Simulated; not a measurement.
# CH3AlFNS: a few dozen steps of dynamics

Aim: follow CH3AlFNS for 50 steps at constant energy (1000 K) and see how far bonds stretch and how energy moves between motion and potential.

The runs use an electronic-structure code, Gaussian basis; PBE/def2-SVP with D3(BJ) with three-body dispersion.

### 1 Structure used throughout

An earlier PBE0-D4 in a triple-zeta def2 set relaxation fixed the geometry.

8 atoms, charge 0, spin multiplicity 1.

Atoms are counted from 1 here; the program's logs count them from 0.

Bond lengths: F1–C2 1.395 Å, C2–N3 1.448 Å, C2–Al4 1.922 Å, C2–H6 1.092 Å, N3–Al4 1.734 Å, N3–H7 1.009 Å, Al4–S5 2.165 Å, S5–H8 1.346 Å. Angles: F1–C2–N3 113.6°, F1–C2–Al4 121.1°, F1–C2–H6 105.8°, N3–C2–Al4 60.0°, N3–C2–H6 116.9°, Al4–C2–H6 130.1°, C2–N3–Al4 73.7°, C2–N3–H7 121.0°, Al4–N3–H7 165.2°, C2–Al4–N3 46.3°, C2–Al4–S5 170.1°, N3–Al4–S5 143.4°, Al4–S5–H8 91.9°.

Geometry (Å):

```mol
CH3AlFNS
  3D, bonds by distance, orders not assigned

  8  8  0  0  0  0  0  0  0  0999 V2000
    0.0231    1.4016    1.7205 F   0  0
    0.3560    1.0393    0.4153 C   0  0
    1.1773   -0.1506    0.3354 N   0  0
   -0.3472   -0.5622   -0.3801 Al  0  0
   -1.4664   -2.1872   -1.2706 S   0  0
    0.7503    1.9432   -0.0530 H   0  0
    2.1308   -0.1464    0.6653 H   0  0
   -2.5318   -1.3948   -1.4886 H   0  0
  1  2  8  0
  2  3  8  0
  3  4  8  0
  4  5  8  0
  2  6  8  0
  3  7  8  0
  5  8  8  0
  2  4  8  0
M  END
```

### 2 The run

in.yaml reads:

```yaml
crystal:
  periodic: [false, false, false]
  atoms:
    - {symbol: F, position_ang: [0.023133, 1.401600, 1.720484]}
    - {symbol: C, position_ang: [0.355955, 1.039304, 0.415300]}
    - {symbol: N, position_ang: [1.177344, -0.150596, 0.335449]}
    - {symbol: Al, position_ang: [-0.347244, -0.562243, -0.380139]}
    - {symbol: S, position_ang: [-1.466365, -2.187218, -1.270618]}
    - {symbol: H, position_ang: [0.750270, 1.943163, -0.053044]}
    - {symbol: H, position_ang: [2.130766, -0.146440, 0.665275]}
    - {symbol: H, position_ang: [-2.531758, -1.394770, -1.488606]}
basis:
  gaussian: {orbitals: def2-SVP}
hamiltonian: {xc: {name: PBE}, dispersion: d3bjatm}
md: {timestep: 2 fs, n_steps: 50, ensemble: nve, temperature: 1000, initial_velocities: maxwell_boltzmann, seed: 948}
```

The run is started by

```sh
$ dft run in.yaml --threads 2 --pin off --events-out ev --progress --plain --max-ram 4352MiB
```

What it wrote:

```text
Functional definition: PBE
  name "PBE"
  cite "Perdew, Burke & Ernzerhof, Phys. Rev. Lett. 77, 3865 (1996) doi:10.1103/PhysRevLett.77.3865"
  parent pbe
  parameter kappa = 0.804
  parameter beta = 0.06672455060314922
  exchange = pbe_x(kappa = kappa, mu = beta*pi^2/3)
  correlation = pbe_c(beta = beta)
1050 factors; their error is unknown
mean field evaluation 1: about -22690.7186 eV, gradient 6.8e1 eV
mean field evaluation 2: about -22593.5366 eV, gradient 1.7e2 eV
mean field evaluation 4: about -22700.6930 eV, gradient 1.8e1 eV
mean field evaluation 8: about -22701.6668 eV, gradient 2.3e-1 eV
mean field evaluation 16: about -22701.5958 eV, gradient 4.5e-4 eV
mean field -22701.59580274 eV, -834.2682580563 hartree, gradient 4.0e-5 eV, S^2 0.000000; 0 other end points of the search recorded, 0 dependent functions left out
the calculation of the forces begins
reference -22701.59583756 eV, -834.2682593360 hartree; 27, 27 occupied and 66, 66 virtual orbitals, 1050 factors
md step     0: t =     0.00 fs  T =  1000.0 K  F+E_penalty+E_count = -22701.74978075 eV  E_kin = 0.775560 eV  conserved = -22700.97422076 eV  (30 SCF iters)
these checks for a lower state are left out or cut short: starts, cluster_reference, orbital_swaps, neighbouring_geometries, increment
1050 factors; their error is unknown
mean field -22701.18441386 eV, -834.2531397939 hartree, gradient 1.2e-5 eV, S^2 0.000000; 0 other end points of the search recorded, 0 dependent functions left out
the calculation of the forces begins
reference -22701.18444825 eV, -834.2531410576 hartree; 27, 27 occupied and 66, 66 virtual orbitals, 1050 factors
md step     1: t =     2.00 fs  T =   648.3 K  F+E_penalty+E_count = -22701.33773174 eV  E_kin = 0.502784 eV  conserved = -22700.83494730 eV  (31 SCF iters, 5 dispersion substeps)
these checks for a lower state are left out or cut short: starts, cluster_reference, orbital_swaps, neighbouring_geometries, increment
1050 factors; their error is unknown
mean field evaluation 32: about -22701.2760 eV, gradient 1.9e-3 eV
mean field -22701.27602432 eV, -834.2565064161 hartree, gradient 2.3e-5 eV, S^2 0.000000; 0 other end points of the search recorded, 0 dependent functions left out
the calculation of the forces begins
reference -22701.27605880 eV, -834.2565076832 hartree; 27, 27 occupied and 66, 66 virtual orbitals, 1050 factors
md step     2: t =     4.00 fs  T =   680.0 K  F+E_penalty+E_count = -22701.42897431 eV  E_kin = 0.527361 eV  conserved = -22700.90161322 eV  (29 SCF iters, 5 dispersion substeps)
[... from here on, the SCF cycles and remarks between the steps are left out ...]
md step     3: t =     6.00 fs  T =   648.3 K  F+E_penalty+E_count = -22701.45083491 eV  E_kin = 0.502772 eV  conserved = -22700.94806306 eV  (31 SCF iters, 5 dispersion substeps)
md step     4: t =     8.00 fs  T =   240.1 K  F+E_penalty+E_count = -22700.98436472 eV  E_kin = 0.186199 eV  conserved = -22700.79816587 eV  (32 SCF iters, 5 dispersion substeps)
md step     5: t =    10.00 fs  T =   398.1 K  F+E_penalty+E_count = -22701.14501772 eV  E_kin = 0.308746 eV  conserved = -22700.83627125 eV  (32 SCF iters, 5 dispersion substeps)
md step     6: t =    12.00 fs  T =   402.8 K  F+E_penalty+E_count = -22701.14085521 eV  E_kin = 0.312382 eV  conserved = -22700.82847314 eV  (31 SCF iters, 5 dispersion substeps)
md step     7: t =    14.00 fs  T =   474.8 K  F+E_penalty+E_count = -22701.20451654 eV  E_kin = 0.368230 eV  conserved = -22700.83628675 eV  (31 SCF iters, 5 dispersion substeps)
md step     8: t =    16.00 fs  T =   493.9 K  F+E_penalty+E_count = -22701.19559411 eV  E_kin = 0.383083 eV  conserved = -22700.81251145 eV  (30 SCF iters, 5 dispersion substeps)
md step     9: t =    18.00 fs  T =   821.7 K  F+E_penalty+E_count = -22701.59268618 eV  E_kin = 0.637300 eV  conserved = -22700.95538602 eV  (31 SCF iters, 5 dispersion substeps)
md step    10: t =    20.00 fs  T =   592.2 K  F+E_penalty+E_count = -22701.31988960 eV  E_kin = 0.459296 eV  conserved = -22700.86059403 eV  (30 SCF iters, 5 dispersion substeps)
md step    11: t =    22.00 fs  T =   574.1 K  F+E_penalty+E_count = -22701.31268479 eV  E_kin = 0.445249 eV  conserved = -22700.86743596 eV  (30 SCF iters, 5 dispersion substeps)
md step    12: t =    24.00 fs  T =   744.1 K  F+E_penalty+E_count = -22701.52135402 eV  E_kin = 0.577083 eV  conserved = -22700.94427127 eV  (30 SCF iters, 5 dispersion substeps)
md step    13: t =    26.00 fs  T =   427.8 K  F+E_penalty+E_count = -22701.14051813 eV  E_kin = 0.331795 eV  conserved = -22700.80872310 eV  (31 SCF iters, 5 dispersion substeps)
md step    14: t =    28.00 fs  T =   480.1 K  F+E_penalty+E_count = -22701.20600205 eV  E_kin = 0.372358 eV  conserved = -22700.83364356 eV  (31 SCF iters, 5 dispersion substeps)
md step    15: t =    30.00 fs  T =   511.3 K  F+E_penalty+E_count = -22701.22480205 eV  E_kin = 0.396557 eV  conserved = -22700.82824500 eV  (31 SCF iters, 5 dispersion substeps)
md step    16: t =    32.00 fs  T =   656.3 K  F+E_penalty+E_count = -22701.34983471 eV  E_kin = 0.508988 eV  conserved = -22700.84084647 eV  (32 SCF iters, 5 dispersion substeps)
md step    17: t =    34.00 fs  T =   522.4 K  F+E_penalty+E_count = -22701.24964411 eV  E_kin = 0.405188 eV  conserved = -22700.84445591 eV  (31 SCF iters, 5 dispersion substeps)
md step    18: t =    36.00 fs  T =   690.1 K  F+E_penalty+E_count = -22701.44009762 eV  E_kin = 0.535205 eV  conserved = -22700.90489279 eV  (31 SCF iters, 5 dispersion substeps)
md step    19: t =    38.00 fs  T =   690.1 K  F+E_penalty+E_count = -22701.42934468 eV  E_kin = 0.535210 eV  conserved = -22700.89413426 eV  (32 SCF iters, 5 dispersion substeps)
md step    20: t =    40.00 fs  T =   295.3 K  F+E_penalty+E_count = -22701.01430710 eV  E_kin = 0.228996 eV  conserved = -22700.78531128 eV  (32 SCF iters, 5 dispersion substeps)
md step    21: t =    42.00 fs  T =   581.4 K  F+E_penalty+E_count = -22701.38762065 eV  E_kin = 0.450912 eV  conserved = -22700.93670856 eV  (32 SCF iters, 5 dispersion substeps)
md step    22: t =    44.00 fs  T =   301.7 K  F+E_penalty+E_count = -22700.97874294 eV  E_kin = 0.233983 eV  conserved = -22700.74476033 eV  (32 SCF iters, 5 dispersion substeps)
md step    23: t =    46.00 fs  T =   320.0 K  F+E_penalty+E_count = -22701.07702567 eV  E_kin = 0.248172 eV  conserved = -22700.82885402 eV  (30 SCF iters, 5 dispersion substeps)
md step    24: t =    48.00 fs  T =   264.3 K  F+E_penalty+E_count = -22700.99188576 eV  E_kin = 0.204959 eV  conserved = -22700.78692686 eV  (31 SCF iters, 5 dispersion substeps)
md step    25: t =    50.00 fs  T =   600.7 K  F+E_penalty+E_count = -22701.32138095 eV  E_kin = 0.465899 eV  conserved = -22700.85548207 eV  (31 SCF iters, 5 dispersion substeps)
md step    26: t =    52.00 fs  T =   379.0 K  F+E_penalty+E_count = -22701.10836397 eV  E_kin = 0.293921 eV  conserved = -22700.81444328 eV  (32 SCF iters, 5 dispersion substeps)
md step    27: t =    54.00 fs  T =   603.1 K  F+E_penalty+E_count = -22701.38754646 eV  E_kin = 0.467750 eV  conserved = -22700.91979654 eV  (31 SCF iters, 5 dispersion substeps)
md step    28: t =    56.00 fs  T =   707.9 K  F+E_penalty+E_count = -22701.40612048 eV  E_kin = 0.549036 eV  conserved = -22700.85708439 eV  (30 SCF iters, 5 dispersion substeps)
md step    29: t =    58.00 fs  T =   475.8 K  F+E_penalty+E_count = -22701.18457477 eV  E_kin = 0.369029 eV  conserved = -22700.81554592 eV  (31 SCF iters, 5 dispersion substeps)
md step    30: t =    60.00 fs  T =   690.2 K  F+E_penalty+E_count = -22701.41666989 eV  E_kin = 0.535329 eV  conserved = -22700.88134139 eV  (31 SCF iters, 5 dispersion substeps)
md step    31: t =    62.00 fs  T =   577.2 K  F+E_penalty+E_count = -22701.23861801 eV  E_kin = 0.447673 eV  conserved = -22700.79094504 eV  (31 SCF iters, 5 dispersion substeps)
md step    32: t =    64.00 fs  T =   509.3 K  F+E_penalty+E_count = -22701.30504130 eV  E_kin = 0.395031 eV  conserved = -22700.91001059 eV  (32 SCF iters, 5 dispersion substeps)
md step    33: t =    66.00 fs  T =   261.9 K  F+E_penalty+E_count = -22701.04041921 eV  E_kin = 0.203099 eV  conserved = -22700.83732062 eV  (31 SCF iters, 3 dispersion substeps)
md step    34: t =    68.00 fs  T =   539.9 K  F+E_penalty+E_count = -22701.29368950 eV  E_kin = 0.418734 eV  conserved = -22700.87495540 eV  (29 SCF iters, 3 dispersion substeps)
md step    35: t =    70.00 fs  T =   574.3 K  F+E_penalty+E_count = -22701.35797096 eV  E_kin = 0.445417 eV  conserved = -22700.91255424 eV  (30 SCF iters, 3 dispersion substeps)
md step    36: t =    72.00 fs  T =   568.4 K  F+E_penalty+E_count = -22701.25037017 eV  E_kin = 0.440846 eV  conserved = -22700.80952409 eV  (30 SCF iters, 3 dispersion substeps)
md step    37: t =    74.00 fs  T =   895.5 K  F+E_penalty+E_count = -22701.54035143 eV  E_kin = 0.694528 eV  conserved = -22700.84582308 eV  (29 SCF iters, 3 dispersion substeps)
md step    38: t =    76.00 fs  T =   561.0 K  F+E_penalty+E_count = -22701.24243075 eV  E_kin = 0.435084 eV  conserved = -22700.80734715 eV  (30 SCF iters, 3 dispersion substeps)
md step    39: t =    78.00 fs  T =   525.3 K  F+E_penalty+E_count = -22701.21019623 eV  E_kin = 0.407408 eV  conserved = -22700.80278857 eV  (29 SCF iters, 3 dispersion substeps)
md step    40: t =    80.00 fs  T =   452.4 K  F+E_penalty+E_count = -22701.12044326 eV  E_kin = 0.350830 eV  conserved = -22700.76961283 eV  (31 SCF iters, 3 dispersion substeps)
md step    41: t =    82.00 fs  T =   458.1 K  F+E_penalty+E_count = -22701.25383964 eV  E_kin = 0.355307 eV  conserved = -22700.89853250 eV  (31 SCF iters, 3 dispersion substeps)
md step    42: t =    84.00 fs  T =   220.4 K  F+E_penalty+E_count = -22700.98985751 eV  E_kin = 0.170926 eV  conserved = -22700.81893157 eV  (31 SCF iters, 3 dispersion substeps)
md step    43: t =    86.00 fs  T =   546.8 K  F+E_penalty+E_count = -22701.28442629 eV  E_kin = 0.424081 eV  conserved = -22700.86034531 eV  (31 SCF iters, 3 dispersion substeps)
md step    44: t =    88.00 fs  T =   675.9 K  F+E_penalty+E_count = -22701.45323514 eV  E_kin = 0.524223 eV  conserved = -22700.92901211 eV  (31 SCF iters, 3 dispersion substeps)
md step    45: t =    90.00 fs  T =   568.6 K  F+E_penalty+E_count = -22701.26701974 eV  E_kin = 0.440992 eV  conserved = -22700.82602759 eV  (32 SCF iters, 3 dispersion substeps)
md step    46: t =    92.00 fs  T =   853.5 K  F+E_penalty+E_count = -22701.54577312 eV  E_kin = 0.661967 eV  conserved = -22700.88380630 eV  (31 SCF iters, 3 dispersion substeps)
md step    47: t =    94.00 fs  T =   641.3 K  F+E_penalty+E_count = -22701.31788320 eV  E_kin = 0.497331 eV  conserved = -22700.82055188 eV  (31 SCF iters, 3 dispersion substeps)
md step    48: t =    96.00 fs  T =   603.3 K  F+E_penalty+E_count = -22701.33085925 eV  E_kin = 0.467920 eV  conserved = -22700.86293954 eV  (32 SCF iters, 3 dispersion substeps)
md step    49: t =    98.00 fs  T =   357.0 K  F+E_penalty+E_count = -22701.05223645 eV  E_kin = 0.276871 eV  conserved = -22700.77536504 eV  (31 SCF iters, 3 dispersion substeps)
these checks for a lower state are left out or cut short: starts, cluster_reference, orbital_swaps, neighbouring_geometries, increment
1050 factors; their error is unknown
mean field -22701.23391952 eV, -834.2549590933 hartree, gradient 1.1e-5 eV, S^2 0.000000; 0 other end points of the search recorded, 0 dependent functions left out
the calculation of the forces begins
reference -22701.23395378 eV, -834.2549603524 hartree; 27, 27 occupied and 66, 66 virtual orbitals, 1050 factors
1050 factors; their error is unknown
mean field evaluation 416: about -22701.3054 eV, gradient 2.2e-1 eV
mean field -22701.23391952 eV, -834.2549590933 hartree, gradient 1.9e-5 eV, S^2 0.000000; 1 other end points of the search recorded, 0 dependent functions left out
the calculation of the forces begins
reference -22701.23395378 eV, -834.2549603524 hartree; 27, 27 occupied and 66, 66 virtual orbitals, 1050 factors
md step    50: t =   100.00 fs  T =   570.5 K  F+E_penalty+E_count = -22701.38643006 eV  E_kin = 0.442440 eV  conserved = -22700.94398974 eV  (31 SCF iters, 3 dispersion substeps)
Total energy: -22701.38646432 eV, -834.2605650115 hartree
Atom 0 at     0.168052     1.490958     1.711262 Å, force    -0.559534     0.785983     3.679339 eV/Å
Atom 1 at     0.401982     1.096736     0.503605 Å, force    -0.472935     0.141685    -4.298509 eV/Å
Atom 2 at     1.100937    -0.117439     0.300821 Å, force     0.595876    -1.076780     0.410349 eV/Å
Atom 3 at    -0.490571    -0.618312    -0.300424 Å, force     0.600168     1.935901     0.450770 eV/Å
Atom 4 at    -1.410167    -2.225200    -1.352080 Å, force    -0.561662    -0.727776    -0.366998 eV/Å
Atom 5 at     0.737378     2.041016    -0.073939 Å, force    -0.172087    -0.980301     0.234509 eV/Å
Atom 6 at     2.006484    -0.262216     0.754812 Å, force     0.410961     0.043619    -0.097347 eV/Å
Atom 7 at    -2.563590    -1.497270    -1.497292 Å, force     0.159212    -0.122331    -0.012114 eV/Å
Dipole moment:    -0.082655    -0.128992    -0.072064 e Å
```

It took 58 s on 2 threads of AMD EPYC 7B13, shared host.

### 3 The trajectory

One row in 4; energies are counted from the first frame:

| time (fs) | T (K) | potential (meV) | conserved (meV) | F1–C2 (Å) |
| --- | --- | --- | --- | --- |
| 0.0 | 1000 | 0.0 | 0.00 | 1.395 |
| 8.0 | 240 | 765.4 | 176.05 | 1.529 |
| 16.0 | 494 | 554.2 | 161.71 | 1.483 |
| 24.0 | 744 | 228.4 | 29.95 | 1.318 |
| 32.0 | 656 | 399.9 | 133.38 | 1.330 |
| 40.0 | 295 | 735.5 | 188.91 | 1.510 |
| 48.0 | 264 | 757.9 | 187.29 | 1.581 |
| 56.0 | 708 | 343.7 | 117.14 | 1.485 |
| 64.0 | 509 | 444.7 | 64.21 | 1.297 |
| 72.0 | 568 | 499.4 | 164.70 | 1.349 |
| 80.0 | 452 | 629.3 | 204.61 | 1.513 |
| 88.0 | 676 | 296.5 | 45.21 | 1.487 |
| 96.0 | 603 | 418.9 | 111.28 | 1.331 |

Positions (Å) and forces (eV/Å) at 100.0 fs:

```xyz
8

F     0.168    1.491    1.711   -0.560    0.786    3.679
C     0.402    1.097    0.504   -0.473    0.142   -4.299
N     1.101   -0.117    0.301    0.596   -1.077    0.410
Al   -0.491   -0.618   -0.300    0.600    1.936    0.451
S    -1.410   -2.225   -1.352   -0.562   -0.728   -0.367
H     0.737    2.041   -0.074   -0.172   -0.980    0.235
H     2.006   -0.262    0.755    0.411    0.044   -0.097
H    -2.564   -1.497   -1.497    0.159   -0.122   -0.012
```

### 4 Summary of results

| quantity | value |
| --- | --- |
| length | 50 steps of 2.0 fs |
| temperature, first and last frame | 1000, 570 K |
| temperature, second half | mean 555 K, from 220 to 896 K |
| swing of the potential | 771 meV |
| largest change of the conserved energy | 229.46 meV |
| range of F1–C2 | 1.274 to 1.581 Å |

**Reading.** From 1000 K at the start the temperature swings between 220 and 1000 K: with 8 atoms it has no steady value yet; starting near a minimum, about half of the kinetic energy flows into the potential. The conserved energy moves by 229.46 meV, 29.8 % of the potential's swing: the step is long for the fastest motion. F1–C2 swings most, by 0.31 Å; no bond breaks. A run of 100 fs gives no averages.
